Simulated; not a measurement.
# ZnO: the cost of one run

Method: DFT PBEsol, scalar-relativistic, plane waves, PAW.

1 further run of the same task is left out (set aside as unsound or not needed).

## 1. The system as given

Symmetry: P6_3mc, No. 186, hexagonal system. Conventional cell: a = 3.249 Å, b = 3.249 Å, c = 5.204 Å, α = 90.00°, β = 90.00°, γ = 120.00°. Around Zn (site symmetry 3m) lie 4 O at 1.97 to 1.99 Å. O (site symmetry 3m) is surrounded by 4 Zn at 1.97 to 1.99 Å.

Structure file:

```xyz
4
Lattice="3.2494 0.0000 0.0000 -1.6247 2.8141 0.0000 0.0000 0.0000 5.2038" Properties=species:S:1:pos:R:3 pbc="T T T"
Zn    0.0000    1.8760    0.0000
Zn    1.6247    0.9380    2.6019
O     0.0000    1.8760    1.9884
O     1.6247    0.9380    4.5903
```

The structure comes from the Crystallography Open Database.

## 6. Plan of the scan

The energy is mapped over two normal modes frozen in (zone-centre modes of the cell shown).

First coordinate, amplitude of mode 4 (88 cm⁻¹), largest displacement: 9 values from −0.262 Å. Second coordinate, amplitude of mode 12 (531 cm⁻¹), largest displacement: 9 values from −0.094 Å.

Nothing else is relaxed (the cell and all other modes fixed). Energies count from the relaxed high-symmetry cell. Points are written as (first, second).

Displacement patterns for an amplitude of 1 (Å):

```
atom      x1     y1     z1     x2     y2      z2
 Zn1   1.000  0.000  0.000  0.000  0.000  -0.064
 Zn2  -1.000  0.000  0.000  0.000  0.000   0.064
  O3  -0.831  0.000  0.000  0.000  0.000   1.000
  O4   0.831  0.000  0.000  0.000  0.000  -1.000
```

(The set-up runs are not shown.)

## 7. Point (−0.262 Å, −0.047 Å)

input.yaml reads:

```yaml
crystal:
  lattice:
    - [3.2309318297, 0.0, 0.0]
    - [-1.6154659148, 2.7980690424, 0.0]
    - [0.0, 0.0, 5.2153681336]
  atoms:
    - { symbol: Zn, position: [0.2522421764, 0.6666666667, 0.0021563233] }
    - { symbol: Zn, position: [0.7477578236, 0.3333333333, 0.5009945697] }
    - { symbol: O, position: [0.4006865582, 0.6666666667, 0.3715127256] }
    - { symbol: O, position: [0.5993134418, 0.3333333333, 0.8895363814] }
basis:
  ecutwfc: 520.0
kpoints:
  mp_grid: { grid: [9, 9, 6] }
hamiltonian:
  xc: pbesol
  pseudopotentials: { kind: paw, paw: { folder: soft_1 } }
scf:
  occupations: { method: gaussian, width: 0.05 }
output:
  forces: true
  stress: true
  eigenvalues: true
```

The run is started by

```sh
$ dft run input.yaml --threads 1 --pin off --max-ram 2048MiB --backend cpu --events-out ev --progress --plain --runs-dir out
```

Q: Estimate wall time and peak memory on 1 thread of Intel Xeon 6975P-C (Granite Rapids), shared host.

About 19 s, with a peak of 0.64 GiB.
